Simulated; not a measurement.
# SrAgB: one candidate of a structure search, part 2 of 3

The task: take a trial cell of SrAgB to zero force and stress.

DFT PBE, scalar-relativistic, plane waves, PAW. The steps go on from the part before.

**3. Coarse relaxation**

Contents of input.yaml:

```yaml
crystal:
  lattice:
    - [3.35837284, 0.0, 0.0]
    - [0.0, 3.92729419, 0.0]
    - [0.0, 0.0, 8.59364992]
  atoms:
    - { symbol: Sr, position: [0.5, 0.5, 0.68187271] }
    - { symbol: Sr, position: [0.0, 0.0, 0.31812729] }
    - { symbol: Ag, position: [0.0, 0.5, 0.91242515] }
    - { symbol: Ag, position: [0.5, 0.0, 0.08757485] }
    - { symbol: B, position: [0.0, 0.0, 0.96013539] }
    - { symbol: B, position: [0.5, 0.5, 0.03986461] }
basis:
  ecutwfc: 420
kpoints:
  mp_grid: { grid: [6, 4, 2] }
hamiltonian:
  xc: pbe
scf:
  occupations: { method: gaussian, width: 0.1 }
  lower_state_search: "off"
output:
  forces: true
  stress: true
  eigenvalues: true
relax:
  adjacent_minimum: "off"
  f_tol: 0.04
  max_steps: 70
  cell: { stress_tol: 0.4 }
```

Run with:

```bash
dft run input.yaml --threads 1 --pin off --max-ram 2560MiB --backend cpu --events-out ev --progress --plain --runs-dir out
```

Log:

```text
Warning: RAYON_NUM_THREADS=1 ignored (pool sized by the plan → 1); use --threads N
Engine: dft, x86_64-unknown-linux-gnu
Pseudopotentials: kind: paw
Pseudopotential: Sr, paw, valence charge 10, recommended cutoff 420 eV (normal), Sr.paw
Pseudopotential: Ag, paw, valence charge 19, recommended cutoff 420 eV (normal), Ag.paw
Pseudopotential: B, paw, valence charge 3, recommended cutoff 420 eV (normal), B.paw
Functional definition: PBE
  parameter kappa = 0.804
  parameter beta = 0.06672455060314922
  exchange = pbe_x(kappa = kappa, mu = beta*pi^2/3)
  correlation = pbe_c(beta = beta)
Crystal: 6 atoms, lattice volume = 113.344 Å³
Basis set: ecut = 420 eV, 2227 PW (Γ), exchange–correlation on 48×54×120 points (8 copies of the dense FFT grid, shifted against one another)
Bands: 39, of which v1, the nominal top of the filled ones, is band 32 counted from 1 (31 counted from 0)
Symmetry: 8 space group operations
Space group: Pmmn (ITA 59), of the structure as read, at distance tolerance 4.8e-5 Å
k-points: 24 of 48
Non-local potential: Sr, projectors of the file, l = 0: 3, l = 1: 2, l = 2: 2
Non-local potential: Ag, projectors of the file, l = 0: 3, l = 1: 2, l = 2: 2, l = 3: 1
Non-local potential: B, projectors of the file, l = 0: 2, l = 1: 2, l = 2: 1
PAW form: soft (Blöchl's): semilocal exchange-correlation on the pseudo side does not see the compensation charge
PAW one-centre angular grid: Sr, 110 points (default); XC on 64 Gauss nodes
PAW one-centre angular grid: Ag, 590 points (default); XC on 64 Gauss nodes
PAW one-centre angular grid: B, 110 points (default); XC on 64 Gauss nodes
Initial density: superposition of atomic densities (neutral atoms: chi_scale 0, normalization atom), corrected by the library's trained network
Initial wavefunctions: pseudopotential atomic-orbital guess
Functional: x = pbe(κ = 0.804, μ = 0.2195149727645171), c = pbe(β = 0.06672455060314922)
SCF iter   1: F=—  HF=-22571.554713 eV  |F-HF|=—  |Δ(HF+E_count)|=         —  Δρ=7.22e-3  dr2=1.03e-1  ethr=1.77e-3  ⟨swp⟩=8.7  Hψ=4444  notcnv=0
preconditioner: auto → Kerker (q_TF=auto, 2.480 Å⁻¹)  [metal: Δε(μ)=0.006 eV  Ē_g=11.431 eV  σ=0.100 eV  W_gap=0.04  n_scr=30 (ndim 8)  ℏωp=23.1 eV  f_vac=0.000  D(μ)=3.76/eV (n_scr^D=26)]
SCF iter   2: F=—  HF=-22571.548057 eV  |F-HF|=—  |Δ(HF+E_count)|=   6.66e-3  Δρ=3.45e-3  dr2=1.75e-2  ethr=1.60e-4  ⟨swp⟩=1.2  Hψ=1135  notcnv=0
SCF iter   3: F=—  HF=-22571.546127 eV  |F-HF|=—  |Δ(HF+E_count)|=   1.93e-3  Δρ=1.46e-3  dr2=4.89e-3  ethr=2.73e-5  ⟨swp⟩=2.5  Hψ=1379  notcnv=0
SCF iter   4: F=—  HF=-22571.545308 eV  |F-HF|=—  |Δ(HF+E_count)|=   8.19e-4  Δρ=6.86e-4  dr2=9.21e-4  ethr=7.64e-6  ⟨swp⟩=3.0  Hψ=1519  notcnv=0
SCF iter   5: F=—  HF=-22571.545152 eV  |F-HF|=—  |Δ(HF+E_count)|=   1.56e-4  Δρ=2.61e-4  dr2=1.14e-4  ethr=1.44e-6  ⟨swp⟩=2.0  Hψ=1271  notcnv=0
SCF iter   6: F=—  HF=-22571.545139 eV  |F-HF|=—  |Δ(HF+E_count)|=   1.28e-5  Δρ=7.38e-5  dr2=7.81e-6  ethr=1.77e-7  ⟨swp⟩=2.0  Hψ=1257  notcnv=0
SCF iter   7: F=—  HF=-22571.545130 eV  |F-HF|=—  |Δ(HF+E_count)|=   9.00e-6  Δρ=2.05e-5  dr2=6.90e-7  ethr=1.22e-8  ⟨swp⟩=2.2  Hψ=1395  notcnv=0
SCF iter   8: F=-22571.545130 eV  HF=-22571.545130 eV  |F-HF|=1.46e-8  |Δ(HF+E_count)|=   2.53e-7  Δρ=5.19e-6  dr2=3.70e-8  ethr=1.56e-10  ⟨swp⟩=10.8  Hψ=4908  notcnv=0
SCF 1 converged in 8 iterations: F = -22571.545130 eV  dr2 = 3.70e-8
relax step   1: F+E_penalty+E_count = -22571.54513043 eV  Δ(F+E_penalty+E_count) = +0.000e0 eV  max|allowed force component| = 3.212e0 eV/Å  Δτ_max = 0.0000 Å  P = +39.462 GPa  Ω = 113.344 Å³  (8 SCF iters, dr2 threshold 1.00e-7 eV, accepted)
Crystal: 6 atoms, lattice volume = 125.581 Å³
Basis set: ecut = 420 eV, 2431 PW (Γ), exchange–correlation on 48×54×120 points (8 copies of the dense FFT grid, shifted against one another)
Initial density: handed on by an earlier stage of this run
Initial wavefunctions: those handed on with the density
iter 1 solved again at ethr=1.24e-3 eV; its pass at ethr=3.10e-3 eV (dr2=7.96e-1 eV) is discarded
SCF iter   1: F=—  HF=-22574.615915 eV  |F-HF|=—  |Δ(HF+E_count)|=         —  Δρ=1.75e-2  dr2=7.97e-1  ethr=1.24e-3  ⟨swp⟩=1.0  Hψ=5322  notcnv=0
preconditioner: auto → Kerker (q_TF=auto, 2.438 Å⁻¹)  [metal: Δε(μ)=0.042 eV  Ē_g=11.153 eV  σ=0.100 eV  W_gap=0.23  n_scr=30 (ndim 8)  ℏωp=22.0 eV  f_vac=0.004  D(μ)=2.91/eV (n_scr^D=16)]
SCF iter   2: F=—  HF=-22574.470919 eV  |F-HF|=—  |Δ(HF+E_count)|=   1.45e-1  Δρ=7.11e-3  dr2=1.31e-1  ethr=1.24e-3  ⟨swp⟩=2.1  Hψ=1459  notcnv=0
SCF iter   3: F=—  HF=-22574.450531 eV  |F-HF|=—  |Δ(HF+E_count)|=   2.04e-2  Δρ=3.26e-3  dr2=3.94e-2  ethr=2.04e-4  ⟨swp⟩=1.0  Hψ=1128  notcnv=0
SCF iter   4: F=—  HF=-22574.444330 eV  |F-HF|=—  |Δ(HF+E_count)|=   6.20e-3  Δρ=6.92e-4  dr2=9.06e-4  ethr=6.16e-5  ⟨swp⟩=2.6  Hψ=1291  notcnv=0
SCF iter   5: F=—  HF=-22574.444292 eV  |F-HF|=—  |Δ(HF+E_count)|=   3.86e-5  Δρ=2.37e-4  dr2=1.43e-4  ethr=1.41e-6  ⟨swp⟩=2.5  Hψ=1418  notcnv=0
SCF iter   6: F=—  HF=-22574.444240 eV  |F-HF|=—  |Δ(HF+E_count)|=   5.16e-5  Δρ=6.71e-5  dr2=8.89e-6  ethr=2.24e-7  ⟨swp⟩=2.6  Hψ=1284  notcnv=0  defer=2
SCF iter   7: F=—  HF=-22574.444243 eV  |F-HF|=—  |Δ(HF+E_count)|=   2.80e-6  Δρ=2.90e-5  dr2=1.49e-6  ethr=1.39e-8  ⟨swp⟩=2.3  Hψ=1386  notcnv=0  defer=2
SCF iter   8: F=-22574.444243 eV  HF=-22574.444243 eV  |F-HF|=3.60e-8  |Δ(HF+E_count)|=   1.05e-7  Δρ=8.49e-6  dr2=1.51e-7  ethr=9.37e-10  ⟨swp⟩=11.0  Hψ=4254  notcnv=0
SCF 2 converged in 8 iterations: F = -22574.444243 eV  dr2 = 1.51e-7
relax step   2: F+E_penalty+E_count = -22574.44424278 eV  Δ(F+E_penalty+E_count) = -2.899e0 eV  max|allowed force component| = 1.282e0 eV/Å  Δτ_max = 0.0970 Å  P = +21.349 GPa  Ω = 125.581 Å³  energy of the carried Pulay correction = -5.295e-3 eV  (8 SCF iters, dr2 threshold 6.00e-7 eV, accepted)
Crystal: 6 atoms, lattice volume = 137.989 Å³
Basis set: ecut = 420 eV, 2699 PW (Γ), exchange–correlation on 48×54×120 points (8 copies of the dense FFT grid, shifted against one another)
SCF iter   1: F=—  HF=-22576.186804 eV  |F-HF|=—  |Δ(HF+E_count)|=         —  Δρ=1.76e-2  dr2=2.47e0  ethr=3.10e-3  ⟨swp⟩=8.3  Hψ=3635  notcnv=0
preconditioner: auto → Kerker (q_TF=auto, 2.400 Å⁻¹)  [metal: Δε(μ)=0.078 eV  Ē_g=10.937 eV  σ=0.100 eV  W_gap=0.41  n_scr=38 (ndim 8)  ℏωp=21.0 eV  f_vac=0.005  D(μ)=2.99/eV (n_scr^D=16)]
SCF iter   2: F=—  HF=-22575.949290 eV  |F-HF|=—  |Δ(HF+E_count)|=   2.38e-1  Δρ=8.00e-3  dr2=7.67e-1  ethr=3.10e-3  ⟨swp⟩=1.9  Hψ=1196  notcnv=0  defer=8
SCF iter   3: F=—  HF=-22575.874006 eV  |F-HF|=—  |Δ(HF+E_count)|=   7.53e-2  Δρ=2.97e-3  dr2=6.40e-2  ethr=1.20e-3  ⟨swp⟩=1.8  Hψ=944  notcnv=0  defer=32
SCF iter   4: F=—  HF=-22575.865571 eV  |F-HF|=—  |Δ(HF+E_count)|=   8.44e-3  Δρ=1.15e-3  dr2=4.98e-3  ethr=1.00e-4  ⟨swp⟩=1.9  Hψ=1122  notcnv=0  defer=37
SCF iter   5: F=—  HF=-22575.864882 eV  |F-HF|=—  |Δ(HF+E_count)|=   6.89e-4  Δρ=4.26e-4  dr2=4.94e-4  ethr=7.78e-6  ⟨swp⟩=2.2  Hψ=1248  notcnv=0  defer=37
SCF iter   6: F=—  HF=-22575.864869 eV  |F-HF|=—  |Δ(HF+E_count)|=   1.36e-5  Δρ=1.33e-4  dr2=4.27e-5  ethr=7.71e-7  ⟨swp⟩=2.2  Hψ=1254  notcnv=0  defer=37
SCF iter   7: F=—  HF=-22575.864883 eV  |F-HF|=—  |Δ(HF+E_count)|=   1.40e-5  Δρ=4.54e-5  dr2=5.01e-6  ethr=6.68e-8  ⟨swp⟩=2.4  Hψ=1303  notcnv=0  defer=37
SCF iter   8: F=-22575.864885 eV  HF=-22575.864885 eV  |F-HF|=8.41e-8  |Δ(HF+E_count)|=   2.58e-6  Δρ=1.33e-5  dr2=4.24e-7  ethr=9.37e-10  ⟨swp⟩=12.0  Hψ=4793  notcnv=0
SCF 3 converged in 8 iterations: F = -22575.864885 eV  dr2 = 4.24e-7
relax step   3: F+E_penalty+E_count = -22575.86488538 eV  Δ(F+E_penalty+E_count) = -1.421e0 eV  max|allowed force component| = 8.793e-1 eV/Å  Δτ_max = 0.0415 Å  P = +11.228 GPa  Ω = 137.989 Å³  energy of the carried Pulay correction = -1.014e-2 eV  (8 SCF iters, dr2 threshold 6.00e-7 eV, accepted)
[... from here on, the SCF cycles and remarks between the steps are left out ...]
relax step   4: F+E_penalty+E_count = -22576.72608132 eV  Δ(F+E_penalty+E_count) = -8.612e-1 eV  max|allowed force component| = 8.012e-1 eV/Å  Δτ_max = 0.0788 Å  P = +4.572 GPa  Ω = 149.327 Å³  energy of the carried Pulay correction = -1.418e-2 eV  (9 SCF iters, dr2 threshold 6.00e-7 eV, accepted)
relax step   5: F+E_penalty+E_count = -22577.50878341 eV  Δ(F+E_penalty+E_count) = -7.827e-1 eV  max|allowed force component| = 8.854e-1 eV/Å  Δτ_max = 0.2000 Å  P = +0.152 GPa  Ω = 159.185 Å³  energy of the carried Pulay correction = -1.742e-2 eV  (9 SCF iters, dr2 threshold 6.00e-7 eV, accepted)
relax step   6: F+E_penalty+E_count = -22578.06695690 eV  Δ(F+E_penalty+E_count) = -5.582e-1 eV  max|allowed force component| = 5.655e-1 eV/Å  Δτ_max = 0.1942 Å  P = -3.212 GPa  Ω = 161.633 Å³  energy of the carried Pulay correction = -1.818e-2 eV  (9 SCF iters, dr2 threshold 6.00e-7 eV, accepted)
relax step   7: F+E_penalty+E_count = -22578.58953470 eV  Δ(F+E_penalty+E_count) = -5.226e-1 eV  max|allowed force component| = 3.334e-1 eV/Å  Δτ_max = 0.2000 Å  P = -2.254 GPa  Ω = 152.955 Å³  energy of the carried Pulay correction = -1.539e-2 eV  (8 SCF iters, dr2 threshold 6.00e-7 eV, accepted)
relax step   8: F+E_penalty+E_count = -22578.77033027 eV  Δ(F+E_penalty+E_count) = -1.808e-1 eV  max|allowed force component| = 1.312e-1 eV/Å  Δτ_max = 0.1908 Å  P = -0.446 GPa  Ω = 142.036 Å³  energy of the carried Pulay correction = -1.162e-2 eV  (8 SCF iters, dr2 threshold 6.00e-7 eV, accepted)
relax step   9: F+E_penalty+E_count = -22578.78752888 eV  Δ(F+E_penalty+E_count) = -1.720e-2 eV  max|allowed force component| = 2.049e-2 eV/Å  Δτ_max = 0.0350 Å  P = +0.315 GPa  Ω = 140.259 Å³  energy of the carried Pulay correction = -1.098e-2 eV  (7 SCF iters, dr2 threshold 6.00e-7 eV, accepted)
relax step  10: F+E_penalty+E_count = -22578.79426835 eV  Δ(F+E_penalty+E_count) = -6.739e-3 eV  max|allowed force component| = 2.073e-2 eV/Å  Δτ_max = 0.0143 Å  P = -0.066 GPa  Ω = 140.363 Å³  energy of the carried Pulay correction = -1.102e-2 eV  (6 SCF iters, dr2 threshold 6.00e-7 eV, accepted)
relax step  11: F+E_penalty+E_count = -22578.83000540 eV  Δ(F+E_penalty+E_count) = -3.574e-2 eV  max|allowed force component| = 2.157e-2 eV/Å  Δτ_max = 0.0000 Å  P = +0.275 GPa  Ω = 140.363 Å³  stress off target by 7.25e-1 GPa  SCF on the basis re-selected at this cell (its energy is not comparable with the rows above)  (6 SCF iters)
relax step  12: F+E_penalty+E_count = -22578.83232211 eV  Δ(F+E_penalty+E_count) = -2.317e-3 eV  max|allowed force component| = 2.926e-3 eV/Å  Δτ_max = 0.0026 Å  P = +0.068 GPa  Ω = 140.856 Å³  energy of the carried Pulay correction = -1.437e-4 eV  (6 SCF iters, dr2 threshold 6.00e-7 eV, accepted)
iter 1 solved again at ethr=1.70e-6 eV; its pass at ethr=3.10e-3 eV (dr2=1.09e-3 eV) is discarded
SCF iter   1: F=—  HF=-22578.832496 eV  |F-HF|=—  |Δ(HF+E_count)|=         —  Δρ=1.49e-5  dr2=1.42e-7  ethr=1.70e-6  ⟨swp⟩=3.1  Hψ=6834  notcnv=0
eigensolver tolerance schedule: the retry pair's looser diagonalisation over-reported the residual by 7656.68 of it (diagonalisation noise at an unbounded share of the residual, at the tolerance the schedule requests for it); recorded, not acted on — ethr = c·dr2/N_el stays at c = 1.0e-1
preconditioner: auto → Kerker (q_TF=auto, 2.392 Å⁻¹)  [metal: Δε(μ)=0.030 eV  Ē_g=10.315 eV  σ=0.100 eV  W_gap=0.16  n_scr=38 (ndim 8)  ℏωp=20.8 eV  f_vac=0.000  D(μ)=3.27/eV (n_scr^D=16)]
SCF iter   2: F=—  HF=-22578.832471 eV  |F-HF|=—  |Δ(HF+E_count)|=   2.49e-5  Δρ=7.51e-6  dr2=8.23e-8  ethr=2.22e-10  ⟨swp⟩=3.9  Hψ=2428  notcnv=0
SCF iter   3: F=—  HF=-22578.832471 eV  |F-HF|=—  |Δ(HF+E_count)|=   5.73e-8  Δρ=3.71e-6  dr2=3.99e-8  ethr=1.29e-10  ⟨swp⟩=1.0  Hψ=936  notcnv=0
SCF iter   4: F=—  HF=-22578.832471 eV  |F-HF|=—  |Δ(HF+E_count)|=   1.16e-8  Δρ=1.08e-6  dr2=3.93e-9  ethr=6.24e-11  ⟨swp⟩=2.1  Hψ=1153  notcnv=0
SCF iter   5: F=-22578.832471 eV  HF=-22578.832471 eV  |F-HF|=1.30e-9  |Δ(HF+E_count)|=  6.33e-10  Δρ=7.86e-7  dr2=1.39e-9  ethr=6.00e-12  ⟨swp⟩=7.7  Hψ=4063  notcnv=0
SCF 13 converged in 5 iterations: F = -22578.832471 eV  dr2 = 1.39e-9
relax step  13: F+E_penalty+E_count = -22578.83247118 eV  Δ(F+E_penalty+E_count) = -1.491e-4 eV  max|allowed force component| = 2.889e-3 eV/Å  Δτ_max = 0.0000 Å  P = +0.067 GPa  Ω = 140.856 Å³  stress off target by 1.06e-1 GPa  SCF on the basis re-selected at this cell (its energy is not comparable with the rows above)  (5 SCF iters)
basis re-selected at this cell: Δ(F+E_penalty+E_count) = -1.491e-4 eV, ΔP = -0.001 GPa vs the last step (what re-selecting the basis moved, of the pressure what is left beyond the Pulay correction that the steps carried, after the strain that the cell walked since its last selection, with what the two solves' SCF thresholds leave and, on support functions, any second-order correction that the steps lacked; it is no measure of the basis error at this ecutwfc). This SCF's stress stands 1.06e-1 GPa from its target on what of the cell is left free (relax.cell.stress_tol is 4.00e-1 GPa) and its largest allowed force component is 2.89e-3 eV/Å (relax.f_tol is 4.00e-2 eV/Å): within both
SCF converged after 5 iterations
Free energy (F): -22578.832471 eV
Harris-Foulkes:  -22578.832471 eV  (|F-HF|=1.30e-9)
Internal energy: -22578.816095 eV  (E = F + TS)
E sigma→0 (E₀):  -22578.824283 eV
Entropy (-TS):   -0.016376 eV (-2.729 meV/atom)
Fermi energy:    9.095363 eV
--- Per-component energies (eV) ---
  E_band       = -966.920879
  E_kinetic    = 1623.697987
  E_local      = -12810.225464  (includes V_loc(G=0)·N_el)
  E_nonlocal   = 584.252605
  E_hartree    = 5700.703459
  E_xc         = -777.028939
  E_vxc        = -865.660687  (∫ρ·V_xc dr)
  E_paw        = -13344.608304  (= ΣΔE_a)
  E_vpaw       = -900.387512  (= ΣTr[D̂ρ^β])
  E_aug_tail   = 0.000617  (compensation charges beyond the density's cutoff)
  E_ewald      = -3555.608057
  E_smearing   = -0.016376  (= −TS)
  E_closure    = 0.000000  (closes the sum)
  Σ components = -22578.832471   (vs F -22578.832471, Δ=0.00e0)
--- Forces (eV/Å), atoms counted from 1 ---
  atom   1  Sr     0.00000000    -0.00000000    -0.00066976
  atom   2  Sr    -0.00000000     0.00000000     0.00066976
  atom   3  Ag     0.00000000    -0.00000000    -0.00288924
  atom   4  Ag    -0.00000000     0.00000000     0.00288924
  atom   5  B     -0.00000000     0.00000000     0.00094169
  atom   6  B      0.00000000    -0.00000000    -0.00094169
  max |Σ_I F_I| component: 2.17e-19 eV/Å
--- Stress (GPa, compression-positive) ---
        0.102537       0.000000       0.000000
        0.000000       0.105966       0.000000
        0.000000       0.000000      -0.007021
  P = ⅓ Tr σ = 0.0672 GPa (0.672 kbar)
--- Band table (eV; the first three rows and the last of 24) ---
  k-point 0: bands = ["-83.8281", "-83.8112", "-47.3342", "-47.3313", "-47.2571", "-47.2356", "-47.2295", "-47.2238", "-26.5007", "-26.4965", "-8.6125", "-8.5309", "-8.4335", "-8.4274", "-8.4219", "-8.4153", "-0.0711", "0.8433", "2.4660", "2.8874", "2.8883", "2.9996", "4.0276", "4.2301", "4.2798", "4.4065", "4.9081", "5.7290", "6.8888", "8.3818", "8.5250", "9.1982", "9.5012", "10.6217", "10.8262", "11.6261", "11.7043", "13.1598", "13.5440"]
  k-point 1: bands = ["-83.8281", "-83.8112", "-47.3342", "-47.3313", "-47.2571", "-47.2356", "-47.2295", "-47.2238", "-26.5004", "-26.4968", "-8.5963", "-8.5477", "-8.4348", "-8.4287", "-8.4207", "-8.4140", "-0.0549", "0.8411", "2.4660", "2.8870", "2.8879", "3.0335", "3.8648", "4.2302", "4.2798", "4.4071", "4.9081", "5.7290", "7.5703", "7.9374", "8.3882", "8.5313", "10.4349", "10.7421", "11.0259", "11.6220", "11.7021", "12.7413", "13.3492"]
  k-point 2: bands = ["-83.8256", "-83.8136", "-47.3189", "-47.3162", "-47.2539", "-47.2449", "-47.2402", "-47.2387", "-26.4942", "-26.4912", "-8.5862", "-8.5529", "-8.5293", "-8.5127", "-8.4214", "-8.4132", "0.4194", "1.0889", "2.7178", "2.9648", "3.1167", "3.2989", "3.5723", "3.9887", "4.2637", "4.5642", "4.9026", "5.1870", "6.4679", "7.3630", "8.7505", "9.3370", "9.9273", "10.1827", "10.9164", "11.1768", "12.0992", "12.4891", "13.0995"]
  k-point 23: bands = ["-83.8196", "-83.8196", "-47.3449", "-47.3449", "-47.2462", "-47.2462", "-47.2169", "-47.2169", "-26.4735", "-26.4735", "-8.6381", "-8.6381", "-8.6011", "-8.6011", "-8.5119", "-8.5119", "1.4658", "1.4658", "2.5319", "2.5319", "3.7948", "3.7948", "3.9736", "3.9736", "4.5859", "4.5859", "4.8384", "4.8384", "7.5871", "7.5871", "7.7264", "7.7264", "8.0203", "8.0203", "10.7282", "10.7282", "12.3851", "12.3851", "13.8495"]
--- Relaxed structure (11 steps of the walk, 11 accepted, 2 SCFs on fresh bases) ---
  F+E_penalty+E_count = -22578.83247118 eV   max|allowed force component| = 2.889e-3 eV/Å   (the final SCF, on the basis selected at the relaxed cell)
  cell:  # Å, volume = 140.8559 Å³
    - [3.953723479275985, -9.773165946883126e-34, -5.346005304277949e-34]
    - [-1.142877806298003e-33, 3.9982790789530287, 1.197511201660569e-17]
    - [-1.3679749165499972e-33, 2.6203771717823503e-17, 8.910366970375977]
  atoms:
    - { symbol: Sr, position: [0.5, 0.5, 0.7010691906481401] }
    - { symbol: Sr, position: [-2.676198713483849e-34, -2.3317719426829447e-18, 0.2989308093518601] }
    - { symbol: Ag, position: [-1.529256407705057e-34, 0.5, 1.0002001582644533] }
    - { symbol: Ag, position: [0.5, -1.0661917946904885e-17, -0.0002001582644531868] }
    - { symbol: B, position: [3.0585128154101136e-34, -1.2291931915771051e-17, 0.8589411742063859] }
    - { symbol: B, position: [0.5, 0.5, 0.14105882579361412] }
```

Run time: 90 s. Hardware: 1 thread of Intel Xeon Platinum 8259CL at 2.50GHz (Skylake/Cascade Lake), shared host; peak memory 0.5 GiB.

Step by step:

| step | energy from step 1 (eV/cell) | largest force component (eV/Å) | pressure (GPa) | volume (Å³) |
| --- | --- | --- | --- | --- |
| 1 | 0.0000 | 3.2120 | 39.46 | 113.34 |
| 2 | -2.8991 | 1.2820 | 21.35 | 125.58 |
| 3 | -4.3198 | 0.8793 | 11.23 | 137.99 |
| 4 | -5.1810 | 0.8012 | 4.57 | 149.33 |
| 5 | -5.9637 | 0.8854 | 0.15 | 159.18 |
| 6 | -6.5218 | 0.5655 | -3.21 | 161.63 |
| 7 | -7.0444 | 0.3334 | -2.25 | 152.95 |
| 8 | -7.2252 | 0.1312 | -0.45 | 142.04 |
| 9 | -7.2424 | 0.0205 | 0.31 | 140.26 |
| 10 | -7.2491 | 0.0207 | -0.07 | 140.36 |
| 11 | -7.2849 | 0.0216 | 0.28 | 140.36 |
| 12 | -7.2872 | 0.0029 | 0.07 | 140.86 |
| 13 | -7.2873 | 0.0029 | 0.07 | 140.86 |

Step 1 is the start. Steps 11, 13 each repeat the geometry before them on a plane-wave basis chosen anew, so the energy can jump there without any move.

|  | before | after | change |
| --- | --- | --- | --- |
| a (Å) | 3.358 | 3.954 | +17.7 % |
| b (Å) | 3.927 | 3.998 | +1.8 % |
| c (Å) | 8.594 | 8.910 | +3.7 % |
| volume (Å³/atom) | 18.89 | 23.48 | +24.3 % |
| shortest distance (Å) | 2.005 | 2.342 | +16.8 % |
| space group (0.01 Å) | Pmmn | Pmmn | same |

The run keeps the 8 symmetry operations of the start, so it could not have lowered the symmetry.

(Continued in part 3 of 3.)
